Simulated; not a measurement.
# NaScSe2: stress in a strained cell, part 2 of 2

Aim: deform NaScSe2 (zz strain of +2 %) and compute stress, forces and field gradients with LAPW, PAW and all-electron datasets made for the crystal.

DFT PBEsol; a database cell (COD). «Crystal datasets» are all-electron PAW datasets made for this crystal. Earlier steps stand in the parts before.

## (5) All-electron PAW on datasets made for the crystal

Input file input.yaml:

```yaml
crystal:
  lattice:
    - [1.9595499654, 1.1313467, 7.0407234]
    - [-1.9595499654, 1.1313467, 7.0407234]
    - [0.0, -2.2626934, 7.0407234]
  atoms:
    - { symbol: Na, position: [0.0, 0.0, 0.0] }
    - { symbol: Sc, position: [0.5, 0.5, 0.5] }
    - { symbol: Se, position: [0.23958, 0.23958, 0.23958] }
    - { symbol: Se, position: [0.76042, 0.76042, 0.76042] }
kpoints:
  mp_grid: { grid: [7, 7, 7] }
scf:
  occupations: { method: fermi_dirac, width: 0.02 }
hamiltonian:
  xc: pbesol
  pseudopotentials: { kind: all_electron, datasets: crystal }
output:
  forces: true
  stress: true
  eigenvalues: true
  efg: { contact_densities: true }
```

The run is started by

```
> dft run input.yaml --threads 1 --pin off --max-ram 4096MiB --backend cpu --events-out ev --progress --plain --runs-dir out
```

Log:

```text
basis.fft_grid_basis auto: the FFT boxes are laid along the combinations [[1, 0, -1], [0, 1, -1], [0, 0, 1]] of the cell's own vectors, 3.919, 3.919 and 7.395 Å long. The dense box has 24×24×45 points. Along the cell's own vectors, as sized, it would have 45×45×45, 3.52 times as many. Of the 12 symmetry operations that the crystal satisfies within crystal.symmetry.tolerance (time reversal apart; of a slab, those that keep its plane) the dense box along the cell's own vectors carries 12, and the one as laid loses 8 of those. basis.fft_grid_basis: typed keeps the cell's own vectors: state it where this run's energies or levels are differenced outside the engine with another run's, or held beside a run that keeps those vectors.
hamiltonian.pseudopotentials.datasets: crystal makes datasets for this crystal and solves the spheres of its atoms anew in each pass: cutoff 320.0 eV, the density's 1280.0 eV; for an error of 0.50 meV an atom under PBE, 2.0 meV for the cell; an energy difference from a run of another recipe may be off by several times the error for the cell, under r2SCAN by more, where some 0.1 meV an atom stays at smaller errors; Na in spheres of 1.376 Å, 9 of its electrons in bands; Sc in spheres of 1.360 Å, 11 of its electrons in bands; Se in spheres of 1.376 Å, 16 of its electrons in bands
Engine: dft
Pseudopotentials: kind: all_electron
Pseudopotential: Na, paw, valence charge 9, recommended cutoff 320 eV (normal), Koelling and Harmon's equation, gaussian nucleus
Pseudopotential: Sc, paw, valence charge 11, recommended cutoff 320 eV (normal), Koelling and Harmon's equation, gaussian nucleus
Pseudopotential: Se, paw, valence charge 16, recommended cutoff 320 eV (normal), Koelling and Harmon's equation, gaussian nucleus
Functional definition: PBEsol
  exchange = pbesol_x
  correlation = pbesol_c
Crystal: 4 atoms, lattice volume = 93.653 Å³
Basis set: ecut = 320 eV, 1221 PW (Γ), FFT grids on a1−a3, a2−a3, a3, exchange–correlation on 48×48×90 points (8 copies of the dense FFT grid, shifted against one another)
Bands: 32, of which v1, the nominal top of the filled ones, is band 26 counted from 1 (25 counted from 0)
Symmetry: 12 space group operations
Space group: R-3m (ITA 166), of the structure as read, at distance tolerance 4.5e-5 Å
k-points: 44 of 343
Non-local potential: Na, projectors of the file, l = 0: 2, l = 1: 2
Non-local potential: Sc, projectors of the file, l = 0: 2, l = 1: 2, l = 2: 2
Non-local potential: Se, projectors of the file, l = 0: 1, l = 1: 1, l = 2: 3
PAW form: soft (Blöchl's): semilocal exchange-correlation on the pseudo side does not see the compensation charge
PAW one-centre angular grid: Na, 110 points (default); XC on its mesh's 2019 points in the sphere
PAW one-centre angular grid: Sc, 590 points (default); XC on its mesh's 1953 points in the sphere
PAW one-centre angular grid: Se, 590 points (default); XC on its mesh's 1903 points in the sphere
Initial density: superposition of atomic densities (neutral atoms: chi_scale 0, normalization atom)
Initial wavefunctions: pseudopotential atomic-orbital guess
Functional: x = pbesol(κ = 0.804, μ = 0.12345679012345678), c = pbesol(β = 0.046)
iter 1 solved again at ethr=4.55e-3 eV; its pass at ethr=1.00e-1 eV (dr2=2.37e0 eV) is discarded
SCF iter   1: F=—  HF=-157349.213616 eV  |F-HF|=—  |Δ(HF+E_count)|=         —  Δρ=3.52e-2  dr2=2.28e0  ethr=4.55e-3  ⟨swp⟩=5.5  Hψ=6944  notcnv=0
preconditioner: auto → Resta (q_TF=auto, 2.473 Å⁻¹)  ε∞=4.1  [insulator: Δε(μ)=2.091 eV  Ē_g=8.648 eV  σ=0.020 eV  W_gap=1.00  n_scr=28 (ndim 8)  ℏωp=15.3 eV  f_vac=0.000  D(μ)=0.00/eV (n_scr^D=0)  ε∞_Penn≈4.1]
SCF iter   2: F=—  HF=-157348.706259 eV  |F-HF|=—  |Δ(HF+E_count)|=   5.07e-1  Δρ=1.46e-2  dr2=4.04e-1  ethr=4.38e-3  ⟨swp⟩=4.3  Hψ=3533  notcnv=0  defer=1
SCF iter   3: F=—  HF=-157348.630555 eV  |F-HF|=—  |Δ(HF+E_count)|=   7.57e-2  Δρ=6.67e-3  dr2=6.83e-2  ethr=7.77e-4  ⟨swp⟩=4.0  Hψ=3606  notcnv=0  defer=6
SCF iter   4: F=—  HF=-157348.623716 eV  |F-HF|=—  |Δ(HF+E_count)|=   6.84e-3  Δρ=2.74e-3  dr2=1.15e-2  ethr=1.31e-4  ⟨swp⟩=4.6  Hψ=3631  notcnv=0  defer=6
SCF iter   5: F=—  HF=-157348.627024 eV  |F-HF|=—  |Δ(HF+E_count)|=   3.31e-3  Δρ=8.09e-4  dr2=1.16e-3  ethr=2.21e-5  ⟨swp⟩=3.8  Hψ=3712  notcnv=0  defer=2
iter 6 solved again at ethr=1.93e-7 eV; its pass at ethr=2.24e-6 eV (dr2=1.00e-4 eV) is discarded
SCF iter   6: F=—  HF=-157348.627075 eV  |F-HF|=—  |Δ(HF+E_count)|=   5.13e-5  Δρ=2.71e-4  dr2=9.49e-5  ethr=1.93e-7  ⟨swp⟩=3.0  Hψ=5778  notcnv=0
SCF iter   7: F=—  HF=-157348.627050 eV  |F-HF|=—  |Δ(HF+E_count)|=   2.56e-5  Δρ=1.35e-4  dr2=1.85e-5  ethr=1.83e-7  ⟨swp⟩=3.0  Hψ=2824  notcnv=0
SCF iter   8: F=—  HF=-157348.627068 eV  |F-HF|=—  |Δ(HF+E_count)|=   1.88e-5  Δρ=3.65e-5  dr2=2.22e-6  ethr=3.56e-8  ⟨swp⟩=3.0  Hψ=2673  notcnv=0
SCF iter   9: F=—  HF=-157348.627066 eV  |F-HF|=—  |Δ(HF+E_count)|=   2.19e-6  Δρ=1.37e-5  dr2=2.95e-7  ethr=4.28e-9  ⟨swp⟩=3.0  Hψ=2954  notcnv=0
SCF iter  10: F=—  HF=-157348.627066 eV  |F-HF|=—  |Δ(HF+E_count)|=   3.52e-8  Δρ=5.95e-6  dr2=6.26e-8  ethr=5.67e-10  ⟨swp⟩=3.0  Hψ=2952  notcnv=0
SCF iter  11: F=-157348.627066 eV  HF=-157348.627066 eV  |F-HF|=3.03e-9  |Δ(HF+E_count)|=   2.71e-9  Δρ=1.26e-6  dr2=2.57e-9  ethr=1.20e-10  ⟨swp⟩=3.0  Hψ=2973  notcnv=0
SCF 1 converged in 11 iterations: F = -157348.627067 eV  dr2 = 2.57e-9
  Residual-converged pass: ⟨swp⟩=3.9  Hψ=3565  notcnv=0  max |occ|·‖R‖ = 6.7e-6 eV (tolerance 6.7e-6 eV)  dr2=2.55e-9  dr2_onsite=1.16e-8  max |Δocc| = 5.0e-18
SCF converged after 11 iterations
Free energy (F): -157348.627067 eV
Harris-Foulkes:  -157348.627067 eV  (|F-HF|=3.03e-9)
Internal energy: -157348.627067 eV  (E = F + TS)
E sigma→0 (E₀):  -157348.627067 eV
Past the cutoff: the bands carry plane waves up to 1.75 times it, of which those up to 1.5 times it add -0.000445 eV an atom, each by itself; the spheres take 0.000347 eV an atom off the energy for waves past 1.75 times it
By the cutoff:   a pressure is off by up to 0.007 GPa (1.2 times the spheres' own share and the shells' term, over an atom's volume, and 0.004 GPa: a bound that held against runs at twice the plane waves)
Past the cutoffs: a stress includes 0.0016 GPa for waves and charges beyond them, in addition to the slope of what the spheres take
In the spheres:  the bands' charges fall short by 5.0e-7 e at most (sound up to 1e-3)
Fermi energy:    7.877471 eV
--- Per-component energies (eV) ---
  The terms above E_closure are by the made datasets' own strengths, without shells solved beside the bands.
--- Forces (eV/Å), atoms counted from 1 ---
  atom   1  Na    -0.00000000     0.00000000     0.00000000
  atom   2  Sc    -0.00000000     0.00000000    -0.00000000
  atom   3  Se     0.00000000     0.00000000    -0.25810890
  atom   4  Se    -0.00000000    -0.00000000     0.25810890
  max |Σ_I F_I| component: 2.89e-19 eV/Å
--- Stress (GPa, compression-positive) ---
       -2.043418       0.000000      -0.000000
        0.000000      -2.043418       0.000000
       -0.000000       0.000000      -2.831141
  P = ⅓ Tr σ = -2.3060 GPa (-23.060 kbar)
--- PAW observables at the nuclei: V_zz in 10²¹ V/m², potentials from the cell's mean, atoms counted from 1 ---
  atom   1  Na V_zz =    -0.281848   η = 0.0000   by run symmetry: allowed
            electrostatic potential = -977.568342 V   contact ρ = 5878.980132 e/Å³
  atom   2  Sc V_zz =    -0.208647   η = 0.0000   by run symmetry: allowed
            electrostatic potential = -2364.228296 V   contact ρ = 48471.805605 e/Å³
  atom   3  Se V_zz =    +0.586024   η = 0.0000   by run symmetry: allowed
            electrostatic potential = -4707.485052 V   contact ρ = 262456.728718 e/Å³
  atom   4  Se V_zz =    +0.586024   η = 0.0000   by run symmetry: allowed
            electrostatic potential = -4707.485052 V   contact ρ = 262456.728718 e/Å³
--- Band table (eV; the first three rows and the last of 44) ---
  k-point 0: bands = ["-43.7843", "-42.1165", "-39.1819", "-39.1819", "-39.1818", "-39.1818", "-39.1775", "-39.1774", "-39.1750", "-39.1750", "-39.1748", "-39.1748", "-20.8160", "-20.7801", "-20.7801", "-15.8702", "-15.8702", "-15.8671", "-5.3118", "-4.5087", "3.2026", "5.6112", "5.6112", "6.7185", "7.2881", "7.2881", "9.1552", "9.1552", "9.2749"]
  k-point 1: bands = ["-43.7842", "-42.1159", "-39.1819", "-39.1819", "-39.1818", "-39.1817", "-39.1775", "-39.1774", "-39.1750", "-39.1749", "-39.1748", "-39.1748", "-20.8133", "-20.7918", "-20.7827", "-15.8740", "-15.8711", "-15.8662", "-5.1747", "-4.4770", "3.4298", "5.1089", "5.6301", "6.1674", "6.8172", "6.9295", "9.1101", "9.4609", "9.4897"]
  k-point 2: bands = ["-43.7839", "-42.1145", "-39.1819", "-39.1819", "-39.1817", "-39.1813", "-39.1774", "-39.1773", "-39.1749", "-39.1748", "-39.1748", "-39.1746", "-20.8183", "-20.8071", "-20.7884", "-15.8824", "-15.8730", "-15.8641", "-4.8374", "-4.4046", "3.9547", "4.4374", "4.7029", "5.6423", "6.3541", "6.4162", "8.8755", "9.8592", "9.9015"]
  k-point 43: bands = ["-43.7842", "-42.1159", "-39.1819", "-39.1819", "-39.1818", "-39.1817", "-39.1775", "-39.1774", "-39.1750", "-39.1749", "-39.1748", "-39.1748", "-20.8133", "-20.7918", "-20.7827", "-15.8740", "-15.8711", "-15.8663", "-5.0796", "-4.6000", "4.1264", "4.6422", "5.6688", "6.0417", "6.2185", "6.8545", "9.0771", "9.4788", "9.8328"]
```

Run time: 22 s. Hardware: 1 thread of Intel Xeon Platinum 8488C (Sapphire Rapids), shared host; peak memory 0.86 GiB.

In short: pressure -2.31 GPa; gap on the k mesh 1.19 eV (an odd mesh misses the zone boundary); largest force 0.258 eV/Å; Vzz Na1 -0.28 (η = 0.00), Sc2 -0.21 (η = 0.00), Se3 0.59 (η = 0.00) (10²¹ V/m²).

## (6) Stress and forces compared

Stress (GPa, compression positive):

```csv
method,xx,yy,zz,yz,xz,xy
LAPW,-2.04,-2.04,-2.83,0.00,0.00,0.00
PAW,-2.05,-2.05,-2.84,0.00,0.00,0.00
crystal datasets,-2.04,-2.04,-2.83,0.00,0.00,0.00
```

Forces (eV/Å):

```csv
atom,LAPW x,LAPW y,LAPW z,PAW x,PAW y,PAW z,crystal datasets x,crystal datasets y,crystal datasets z
Na1,0.000,0.000,0.000,0.000,0.000,0.000,0.000,0.000,0.000
Sc2,0.000,0.000,0.000,0.000,0.000,0.000,0.000,0.000,0.000
Se3,0.000,0.000,-0.258,0.000,0.000,-0.259,0.000,0.000,-0.258
Se4,0.000,0.000,0.258,0.000,0.000,0.259,0.000,0.000,0.258
```

```
          method  pressure (GPa)  gap on the k mesh (eV)  largest force (eV/Å)  Vzz Na1 (10²¹ V/m²)  Vzz Sc2 (10²¹ V/m²)  Vzz Se3 (10²¹ V/m²)  SCF cycles, by the record's count
            LAPW           -2.31                    1.19                 0.258                    –                    –                    –                                 10
             PAW           -2.31                    1.19                 0.259                -0.28                -0.20                 0.58                                  7
crystal datasets           -2.31                    1.19                 0.258                -0.28                -0.21                 0.59                                 11
```

## (7) Summary of results

The summary covers parts 1 to 2.

```
                                 quantity                                              value
                                 pressure  LAPW -2.31, PAW -2.31, crystal datasets -2.31 GPa
largest shear or deviatoric stress (LAPW)                                           0.53 GPa
```

**Reading.** The largest part of the stress beyond the pressure is 0.53 GPa in size, in the zz component; the atoms are carried along and not relaxed. No run of the undeformed cell stands beside it, so pressure and stress hold what the given cell had before the change, as far as its symmetry allows. PAW: stress within 0.01 GPa of LAPW, forces within 1 meV/Å. Crystal datasets: stress within 0.01 GPa of LAPW, forces within 1 meV/Å.
